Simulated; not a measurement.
# MgO (magnesium oxide, tetragonal cell): relaxing cell and atoms and phonons

The task, for MgO (magnesium oxide, tetragonal cell): 2 runs in a chain (relaxing cell and atoms and phonons).

The COD entry's cell or inner coordinates are ideal or old and differ from later refinements, so a difference from it is no clean test against experiment.

Program: an electronic-structure code. Level of theory: DFT LDA, scalar-relativistic, plane waves, PAW. These are calculated values, not measurements.

**What was measured.**

From “Infrared Optical Properties of Ferropericlase (Mg1-xFexO): Experiment and Theory”, 2007, arxiv:0704.2267, for a bulk crystal of MgO at 295 K: infrared line 396.5 cm⁻¹.

From “Positive-electrode properties and crystal structures of Mg-rich transition metal oxides for magnesium rechargeable batteries”, 2022, pmc:9613765, for a powder of MgO: lattice constant a 4.2127 ± 0.0001 Å.

The results are compared with them further down.

## (1) Starting point

It takes space group I4/mmm (No. 139, tetragonal). The conventional cell has a = 2.942 Å, b = 2.942 Å, c = 4.210 Å, α = 90.00°, β = 90.00°, γ = 90.00°. Around Mg (site symmetry 4/mmm) lie 6 O at 2.08 to 2.10 Å. O (site symmetry 4/mmm) is surrounded by 6 Mg at 2.08 to 2.10 Å.

Coordinates:

```
CELL_PARAMETERS angstrom
2.94156 0.00000 0.00000
0.00000 2.94156 0.00000
0.00000 0.00000 4.21000
ATOMIC_POSITIONS crystal
Mg 0.00000 0.00000 0.00000
Mg 0.50000 0.50000 0.50000
O 0.50000 0.50000 0.00000
O 0.00000 0.00000 0.50000
```

The structure rests on an entry of the Crystallography Open Database; cell or positions may have been set otherwise for this series.

## (2) Relaxing cell and atoms: MgO (magnesium oxide, tetragonal cell), no spin

input.yaml

```yaml
crystal:
  lattice:
    - [2.9415642097, 0.0, 0.0]
    - [0.0, 2.9415642097, 0.0]
    - [0.0, 0.0, 4.21]
  atoms:
    - { symbol: Mg, position: [0.0, 0.0, 0.0] }
    - { symbol: Mg, position: [0.5, 0.5, 0.5] }
    - { symbol: O, position: [0.5, 0.5, 0.0] }
    - { symbol: O, position: [0.0, 0.0, 0.5] }
scf:
  occupations: { method: fixed }
output:
  forces: true
  stress: true
  eigenvalues: true
  write_density: true
  write_potential: true
  elf: true
  volumetric_format: npy
hamiltonian:
  xc: lda
basis:
  ecutwfc: 700
kpoints:
  mp_grid: { grid: [10, 10, 8] }
relax:
  f_tol: 0.003
  max_steps: 60
  cell: { stress_tol: 0.05, fix: [a, b, angles] }
```

Launch:

```console
> dft run input.yaml --threads 8 --pin off --max-ram 16384MiB --backend cpu --events-out ev --progress --plain --runs-dir out
```

Log:

```text
Warning: RAYON_NUM_THREADS=8 ignored (pool sized by the plan → 8); use --threads N
Engine: dft, aarch64-unknown-linux-gnu
Pseudopotentials: kind: paw
Pseudopotential: Mg, paw, valence charge 10, recommended cutoff 420 eV (normal), Mg.paw
Pseudopotential: O, paw, valence charge 6, recommended cutoff 420 eV (normal), O.paw
Functional definition: SPW92
  exchange = slater_x
  correlation = pw_c
Crystal: 4 atoms, lattice volume = 36.428 Å³
Basis set: ecut = 700 eV, 1507 PW (Γ)
Bands: 20, of which v1, the nominal top of the filled ones, is band 16 counted from 1 (15 counted from 0)
Symmetry: 32 space group operations
Space group: I4/mmm (ITA 139), of the structure as read, at distance tolerance 3.3e-5 Å
k-points: 105 of 800
Non-local potential: Mg, projectors of the file, l = 0: 3, l = 1: 2, l = 2: 1
Non-local potential: O, projectors of the file, l = 0: 2, l = 1: 2, l = 2: 1
PAW form: soft (Blöchl's): semilocal exchange-correlation on the pseudo side does not see the compensation charge
PAW frozen core: Mg, regenerated for the run's functional, and the local potential with it (the file was generated under x = pbe(κ = 0.804, μ = 0.2195149727645171), c = pbe(β = 0.06672455060314922))
PAW frozen core: O, regenerated for the run's functional, and the local potential with it (the file was generated under x = pbe(κ = 0.804, μ = 0.2195149727645171), c = pbe(β = 0.06672455060314922))
PAW one-centre angular grid: Mg, 110 points (default); XC on 64 Gauss nodes
PAW one-centre angular grid: O, 110 points (default); XC on 64 Gauss nodes
Initial density: superposition of atomic densities (neutral atoms: chi_scale 0, normalization atom), corrected by the library's trained network
Initial wavefunctions: pseudopotential atomic-orbital guess
Functional: x = slater, c = lda
SCF iter   1: F=—  HF=-4920.178471 eV  |F-HF|=—  |Δ(HF+E_count)|=         —  Δρ=1.76e-2  dr2=8.97e-2  ethr=1.77e-3  ⟨swp⟩=4.8  Hψ=8776  notcnv=0  defer=166
preconditioner: auto → none  [insulator: Δε(μ)=4.739 eV  Ē_g=15.803 eV  n_scr=14 (ndim 8)  ℏωp=24.6 eV  f_vac=0.000  ε∞_Penn≈3.4]
SCF iter   2: F=—  HF=-4920.149437 eV  |F-HF|=—  |Δ(HF+E_count)|=   2.90e-2  Δρ=9.02e-3  dr2=1.49e-2  ethr=2.80e-4  ⟨swp⟩=2.0  Hψ=3962  notcnv=0  defer=205
SCF iter   3: F=—  HF=-4920.143884 eV  |F-HF|=—  |Δ(HF+E_count)|=   5.55e-3  Δρ=2.10e-3  dr2=8.43e-4  ethr=4.65e-5  ⟨swp⟩=2.0  Hψ=3097  notcnv=0  defer=208
SCF iter   4: F=—  HF=-4920.143387 eV  |F-HF|=—  |Δ(HF+E_count)|=   4.98e-4  Δρ=4.50e-4  dr2=3.06e-5  ethr=2.63e-6  ⟨swp⟩=2.0  Hψ=3880  notcnv=0  defer=207
SCF iter   5: F=—  HF=-4920.143369 eV  |F-HF|=—  |Δ(HF+E_count)|=   1.80e-5  Δρ=2.53e-5  dr2=1.24e-7  ethr=9.56e-8  ⟨swp⟩=2.1  Hψ=3491  notcnv=0  defer=1
SCF iter   6: F=-4920.143369 eV  HF=-4920.143369 eV  |F-HF|=2.74e-10  |Δ(HF+E_count)|=   4.31e-8  Δρ=2.42e-6  dr2=1.09e-9  ethr=3.13e-10  ⟨swp⟩=9.4  Hψ=14314  notcnv=0
SCF 1 converged in 6 iterations: F = -4920.143369 eV  dr2 = 1.09e-9
relax step   1: F+E_penalty+E_count = -4920.14336858 eV  Δ(F+E_penalty+E_count) = +0.000e0 eV  max|allowed force component| = 1.662e-29 eV/Å  Δτ_max = 0.0000 Å  P = -2.004 GPa  Ω = 36.428 Å³  fix = [a, b, alpha, beta, gamma]  reactions: a -1.168, b -1.168 GPa  (6 SCF iters, dr2 threshold 1.00e-7 eV, accepted)
Crystal: 4 atoms, lattice volume = 36.310 Å³
Basis set: ecut = 700 eV, 1499 PW (Γ)
Initial density: handed on by an earlier stage of this run
Initial wavefunctions: those handed on with the density
iter 1 solved again at ethr=1.57e-7 eV; its pass at ethr=3.10e-3 eV (dr2=5.01e-5 eV) is discarded
SCF iter   1: F=—  HF=-4920.145769 eV  |F-HF|=—  |Δ(HF+E_count)|=         —  Δρ=4.74e-4  dr2=6.01e-5  ethr=1.57e-7  ⟨swp⟩=2.0  Hψ=9931  notcnv=0  defer=193
preconditioner: auto → none  [insulator: Δε(μ)=4.934 eV  Ē_g=15.955 eV  n_scr=14 (ndim 8)  ℏωp=24.6 eV  f_vac=0.000  ε∞_Penn≈3.4]
SCF iter   2: F=—  HF=-4920.145751 eV  |F-HF|=—  |Δ(HF+E_count)|=   1.79e-5  Δρ=2.18e-4  dr2=1.16e-5  ethr=1.57e-7  ⟨swp⟩=2.0  Hψ=2928  notcnv=0  defer=196
SCF iter   3: F=—  HF=-4920.145748 eV  |F-HF|=—  |Δ(HF+E_count)|=   3.24e-6  Δρ=1.01e-4  dr2=2.72e-6  ethr=3.62e-8  ⟨swp⟩=2.0  Hψ=2883  notcnv=0  defer=193
SCF iter   4: F=-4920.145747 eV  HF=-4920.145747 eV  |F-HF|=1.28e-9  |Δ(HF+E_count)|=   7.92e-7  Δρ=1.13e-5  dr2=1.34e-8  ethr=1.25e-9  ⟨swp⟩=9.0  Hψ=15354  notcnv=0
SCF 2 converged in 4 iterations: F = -4920.145747 eV  dr2 = 1.34e-8
relax step   2: F+E_penalty+E_count = -4920.14574690 eV  Δ(F+E_penalty+E_count) = -2.378e-3 eV  max|allowed force component| = 6.000e-29 eV/Å  Δτ_max = 0.0000 Å  P = -1.489 GPa  Ω = 36.310 Å³  energy of the carried Pulay correction = +5.901e-6 eV  fix = [a, b, alpha, beta, gamma]  reactions: a -0.867, b -0.867 GPa  (4 SCF iters, dr2 threshold 4.00e-7 eV, accepted)
Crystal: 4 atoms, lattice volume = 35.965 Å³
Basis set: ecut = 700 eV, 1489 PW (Γ)
iter 1 solved again at ethr=1.61e-6 eV; its pass at ethr=3.10e-3 eV (dr2=5.16e-4 eV) is discarded
SCF iter   1: F=—  HF=-4920.148723 eV  |F-HF|=—  |Δ(HF+E_count)|=         —  Δρ=1.45e-3  dr2=5.53e-4  ethr=1.61e-6  ⟨swp⟩=1.9  Hψ=10570  notcnv=0  defer=195
preconditioner: auto → none  [insulator: Δε(μ)=5.040 eV  Ē_g=16.055 eV  n_scr=14 (ndim 8)  ℏωp=24.8 eV  f_vac=0.000  ε∞_Penn≈3.4]
SCF iter   2: F=—  HF=-4920.148558 eV  |F-HF|=—  |Δ(HF+E_count)|=   1.65e-4  Δρ=6.66e-4  dr2=1.06e-4  ethr=1.61e-6  ⟨swp⟩=2.0  Hψ=3095  notcnv=0  defer=202
SCF iter   3: F=—  HF=-4920.148528 eV  |F-HF|=—  |Δ(HF+E_count)|=   3.00e-5  Δρ=2.98e-4  dr2=2.34e-5  ethr=3.30e-7  ⟨swp⟩=2.0  Hψ=2908  notcnv=0  defer=98
SCF iter   4: F=-4920.148521 eV  HF=-4920.148521 eV  |F-HF|=1.71e-8  |Δ(HF+E_count)|=   6.94e-6  Δρ=3.38e-5  dr2=1.16e-7  ethr=1.25e-9  ⟨swp⟩=9.2  Hψ=15920  notcnv=0
SCF 3 converged in 4 iterations: F = -4920.148521 eV  dr2 = 1.16e-7
relax step   3: F+E_penalty+E_count = -4920.14852120 eV  Δ(F+E_penalty+E_count) = -2.774e-3 eV  max|allowed force component| = 6.311e-30 eV/Å  Δτ_max = 0.0000 Å  P = +0.100 GPa  Ω = 35.965 Å³  energy of the carried Pulay correction = +2.324e-5 eV  fix = [a, b, alpha, beta, gamma]  reactions: a +0.035, b +0.035 GPa  (4 SCF iters, dr2 threshold 4.00e-7 eV, accepted)
Crystal: 4 atoms, lattice volume = 35.990 Å³
iter 1 solved again at ethr=8.96e-9 eV; its pass at ethr=3.10e-3 eV (dr2=2.87e-6 eV) is discarded
SCF iter   1: F=—  HF=-4920.148540 eV  |F-HF|=—  |Δ(HF+E_count)|=         —  Δρ=1.18e-4  dr2=3.28e-6  ethr=8.96e-9  ⟨swp⟩=2.0  Hψ=9746  notcnv=0
preconditioner: auto → none  [insulator: Δε(μ)=5.030 eV  Ē_g=16.042 eV  n_scr=14 (ndim 8)  ℏωp=24.8 eV  f_vac=0.000  ε∞_Penn≈3.4]
SCF iter   2: F=—  HF=-4920.148538 eV  |F-HF|=—  |Δ(HF+E_count)|=   1.15e-6  Δρ=5.00e-5  dr2=5.99e-7  ethr=8.96e-9  ⟨swp⟩=2.0  Hψ=2933  notcnv=0
SCF iter   3: F=-4920.148538 eV  HF=-4920.148538 eV  |F-HF|=7.45e-8  |Δ(HF+E_count)|=   2.05e-7  Δρ=2.10e-5  dr2=1.11e-7  ethr=4.17e-10  ⟨swp⟩=9.9  Hψ=14611  notcnv=0
SCF 4 converged in 3 iterations: F = -4920.148538 eV  dr2 = 1.11e-7
relax step   4: F+E_penalty+E_count = -4920.14853811 eV  Δ(F+E_penalty+E_count) = -1.692e-5 eV  max|allowed force component| = 5.621e-30 eV/Å  Δτ_max = 0.0000 Å  P = -0.019 GPa  Ω = 35.990 Å³  energy of the carried Pulay correction = +2.197e-5 eV  fix = [a, b, alpha, beta, gamma]  reactions: a -0.031, b -0.031 GPa  (3 SCF iters, dr2 threshold 1.34e-7 eV, accepted)
Initial wavefunctions: pseudopotential atomic-orbital guess (no wavefunctions were taken with the density)
iter 1 solved again at ethr=3.43e-8 eV; its pass at ethr=3.10e-3 eV (dr2=1.10e-5 eV) is discarded
SCF iter   1: F=—  HF=-4920.148513 eV  |F-HF|=—  |Δ(HF+E_count)|=         —  Δρ=2.27e-5  dr2=1.11e-7  ethr=3.43e-8  ⟨swp⟩=3.7  Hψ=15005  notcnv=0  defer=208
preconditioner: auto → none  [insulator: Δε(μ)=5.031 eV  Ē_g=16.043 eV  n_scr=14 (ndim 8)  ℏωp=24.8 eV  f_vac=0.000  ε∞_Penn≈3.4]
SCF iter   2: F=—  HF=-4920.148514 eV  |F-HF|=—  |Δ(HF+E_count)|=   1.71e-7  Δρ=1.05e-5  dr2=2.19e-8  ethr=3.48e-10  ⟨swp⟩=2.0  Hψ=3045  notcnv=0  defer=113
SCF iter   3: F=—  HF=-4920.148514 eV  |F-HF|=—  |Δ(HF+E_count)|=   5.72e-9  Δρ=4.86e-6  dr2=4.94e-9  ethr=6.86e-11  ⟨swp⟩=2.0  Hψ=2898  notcnv=0  defer=113
SCF iter   4: F=-4920.148514 eV  HF=-4920.148514 eV  |F-HF|=1.82e-12  |Δ(HF+E_count)|=   1.39e-9  Δρ=5.32e-7  dr2=1.65e-11  ethr=1.00e-12  ⟨swp⟩=7.1  Hψ=12768  notcnv=0
SCF 5 converged in 4 iterations: F = -4920.148514 eV  dr2 = 1.65e-11
relax step   5: F+E_penalty+E_count = -4920.14851354 eV  Δ(F+E_penalty+E_count) = +2.458e-5 eV  max|allowed force component| = 8.394e-30 eV/Å  Δτ_max = 0.0000 Å  P = -0.020 GPa  Ω = 35.990 Å³  fix = [a, b, alpha, beta, gamma]  reactions: a -0.031, b -0.031 GPa  stress off target by 3.64e-3 GPa on what of the cell is left free  SCF on the basis re-selected at this cell (its energy is not comparable with the rows above)  (4 SCF iters)
basis re-selected at this cell: Δ(F+E_penalty+E_count) = +2.458e-5 eV, ΔP = -0.000 GPa vs the last step (what re-selecting the basis moved, of the pressure what is left beyond the Pulay correction that the steps carried, after the strain that the cell walked since its last selection, with what the two solves' SCF thresholds leave and, on support functions, any second-order correction that the steps lacked; it is no measure of the basis error at this ecutwfc). The dense FFT grid was sized anew with the basis: this SCF ran on 27×27×36 points, the steps before it on 27×27×40, so part of this shift can come from that change (see relax.cell in the input reference). This SCF's stress stands 3.64e-3 GPa from its target on what of the cell is left free (relax.cell.stress_tol is 5.00e-2 GPa) and its largest allowed force component is 8.39e-30 eV/Å (relax.f_tol is 3.00e-3 eV/Å): within both
SCF converged after 4 iterations
Free energy (F): -4920.148514 eV
Harris-Foulkes:  -4920.148514 eV  (|F-HF|=1.82e-12)
Internal energy: -4920.148514 eV  (E = F + TS)
E sigma→0 (E₀):  -4920.148514 eV
Fermi energy:    8.235924 eV
--- Per-component energies (eV) ---
  E_band       = -575.489789
  E_kinetic    = 511.051413
  E_local      = -3155.174061  (includes V_loc(G=0)·N_el)
  E_nonlocal   = 291.676693
  E_hartree    = 1087.001444
  E_xc         = -207.931913
  E_vxc        = -268.385597  (∫ρ·V_xc dr)
  E_paw        = -836.128492  (= ΣΔE_a)
  E_vpaw       = -128.661553  (= ΣTr[D̂ρ^β])
  E_aug_tail   = 0.000490  (compensation charges beyond the density's cutoff)
  E_ewald      = -2611.138889
  E_core_change = 0.494802  (= ΣΔE_core)
  E_smearing   = -0.000000  (= −TS)
  E_closure    = -0.000000  (closes the sum)
  Σ components = -4920.148514   (vs F -4920.148514, Δ=0.00e0)
--- Forces (eV/Å), atoms counted from 1 ---
  atom   1  Mg     0.00000000     0.00000000     0.00000000
  atom   2  Mg     0.00000000     0.00000000     0.00000000
  atom   3  O      0.00000000     0.00000000     0.00000000
  atom   4  O      0.00000000     0.00000000     0.00000000
  max |Σ_I F_I| component: 3.98e-29 eV/Å
--- Stress (GPa, compression-positive) ---
       -0.031381       0.000000       0.000000
        0.000000      -0.031381       0.000000
        0.000000       0.000000       0.003638
  P = ⅓ Tr σ = -0.0197 GPa (-0.197 kbar)
--- Band table (eV; the first three rows and the last of 105) ---
  k-point 0: bands = ["-63.1208", "-63.1058", "-30.6040", "-30.5502", "-30.5502", "-30.5155", "-30.5155", "-30.5154", "-8.9642", "-7.2351", "3.9666", "6.8204", "6.8204", "8.2356", "8.2359", "8.2359", "13.2666", "17.1918", "18.3483", "21.5256"]
  k-point 1: bands = ["-63.1202", "-63.1064", "-30.6011", "-30.5489", "-30.5489", "-30.5192", "-30.5168", "-30.5168", "-8.9005", "-7.3023", "4.0621", "6.8651", "6.8651", "7.9189", "8.1702", "8.1702", "13.6169", "17.3233", "18.3376", "21.5325"]
  k-point 2: bands = ["-63.1186", "-63.1080", "-30.5925", "-30.5451", "-30.5451", "-30.5299", "-30.5205", "-30.5205", "-8.7180", "-7.4936", "4.3518", "6.9957", "6.9957", "7.1784", "7.9896", "7.9896", "14.4628", "17.7170", "18.1304", "21.7742"]
  k-point 104: bands = ["-63.1058", "-63.1058", "-30.5770", "-30.5770", "-30.5770", "-30.5770", "-30.5526", "-30.5526", "-7.1582", "-7.1582", "5.1309", "5.1309", "5.1309", "5.1309", "6.3617", "6.3617", "19.9442", "19.9442", "19.9442", "19.9442"]
--- Relaxed structure (4 steps of the walk, 4 accepted, 1 SCFs on fresh bases) ---
  F+E_penalty+E_count = -4920.14851354 eV   max|allowed force component| = 8.394e-30 eV/Å   (the final SCF, on the basis selected at the relaxed cell)
  cell:  # Å, volume = 35.9902 Å³
    - [2.9415642097, -1.567453219078501e-128, 0.0]
    - [-1.567453219078501e-128, 2.9415642097, 0.0]
    - [0.0, 0.0, 4.159364720083252]
  atoms:
    - { symbol: Mg, position: [2.8471069322826107e-46, -1.6747687836956534e-47, 0.0] }
    - { symbol: Mg, position: [0.5, 0.5, 0.49999999999999994] }
    - { symbol: O, position: [0.5, 0.5, 0.0] }
    - { symbol: O, position: [-1.91667983022947e-46, 7.257331396014498e-47, 0.49999999999999994] }
```

Run time: 9.9 s. Hardware: 8 threads of Arm Neoverse N1, shared host; peak memory 0.48 GiB.

Step by step:

| step | E - E(step 1) (eV/cell) | largest force component (eV/Å) | pressure (GPa) | volume (Å³) |
| --- | --- | --- | --- | --- |
| 1 | 0.0000 | 0.0000 | -2.00 | 36.43 |
| 2 | -0.0024 | 0.0000 | -1.49 | 36.31 |
| 3 | -0.0052 | 0.0000 | 0.10 | 35.97 |
| 4 | -0.0052 | 0.0000 | -0.02 | 35.99 |
| 5 | -0.0051 | 0.0000 | -0.02 | 35.99 |

Step 1 is the start. Step 5 repeats the geometry before it on a plane-wave basis chosen anew for that cell, so its energy need not be comparable with the rows above.

|  | before | after | change |
| --- | --- | --- | --- |
| a (Å) | 2.942 | 2.942 | 0.0 % |
| b (Å) | 2.942 | 2.942 | 0.0 % |
| c (Å) | 4.210 | 4.159 | -1.2 % |
| volume (Å³/atom) | 9.11 | 9.00 | -1.2 % |
| shortest distance (Å) | 2.080 | 2.080 | 0.0 % |
| space group (0.01 Å) | I4/mmm | Fm-3m | changed |

Axes a, b and c in the maps are those of this run's conventional cell (a, b, c = 4.160, 4.160, 4.159 Å).

Density in a lattice plane of the grid's cell (edges 4.16 and 4.16 Å, at 0.000 of the third edge), which holds Mg and O.

Ten even steps from '0' (0.13 e/Å³) to '9' (31.34 e/Å³):
```
752000000011211000000025
221000000001110000000012
000000000000000000000000
000000000000000000000000
000000000000000000000000
000000000000000000000000
000000000000000000000000
110000000012221000000001
211000000025752000000011
221000000147974100000012
211000000025752000000011
110000000012221000000001
000000000000000000000000
000000000000000000000000
000000000000000000000000
000000000000000000000000
000000000000000000000000
221000000001110000000012
752000000011211000000025
974100000012221000000147
```
Columns run along the first of these edges and rows up along the second, over one cell in 24 and 20 even steps from the bottom left corner. Atoms in the plane (fractional): Mg at (0.00, 0.00), Mg at (0.50, 0.50), O at (0.50, 0.00), O at (0.00, 0.50).

ELF in the same plane.

Values, 12 rows by 12 columns:
```
0.38 0.41 0.11 0.34 0.79 0.79 0.66 0.79 0.79 0.34 0.11 0.41
0.18 0.11 0.04 0.21 0.60 0.79 0.83 0.79 0.60 0.21 0.04 0.11
0.35 0.33 0.21 0.11 0.21 0.33 0.35 0.33 0.21 0.11 0.21 0.33
0.82 0.79 0.60 0.21 0.04 0.11 0.19 0.11 0.04 0.21 0.60 0.79
0.65 0.78 0.79 0.33 0.11 0.41 0.37 0.41 0.11 0.33 0.79 0.78
0.18 0.65 0.82 0.35 0.18 0.37 0.17 0.37 0.18 0.35 0.82 0.65
0.65 0.78 0.79 0.33 0.11 0.41 0.37 0.41 0.11 0.33 0.79 0.78
0.82 0.79 0.60 0.21 0.04 0.11 0.19 0.11 0.04 0.21 0.60 0.79
0.35 0.33 0.21 0.11 0.21 0.33 0.35 0.33 0.21 0.11 0.21 0.33
0.18 0.11 0.04 0.21 0.60 0.79 0.83 0.79 0.60 0.21 0.04 0.11
0.38 0.41 0.11 0.34 0.79 0.79 0.66 0.79 0.79 0.34 0.11 0.41
0.17 0.37 0.19 0.36 0.82 0.66 0.20 0.66 0.82 0.36 0.19 0.37
```
Columns run along the first of these edges and rows up along the second, over one cell in 12 and 12 even steps from the bottom left corner. Atoms in the plane (fractional): Mg at (0.00, 0.00), Mg at (0.50, 0.50), O at (0.50, 0.00), O at (0.00, 0.50).

Both are smooth fields of the valence electrons: close to the nuclei they are not physical.

The highest ELF values outside the cores: 0.83 in the shell around O, 0.6 Å from O.

[end of part 1 of 2]
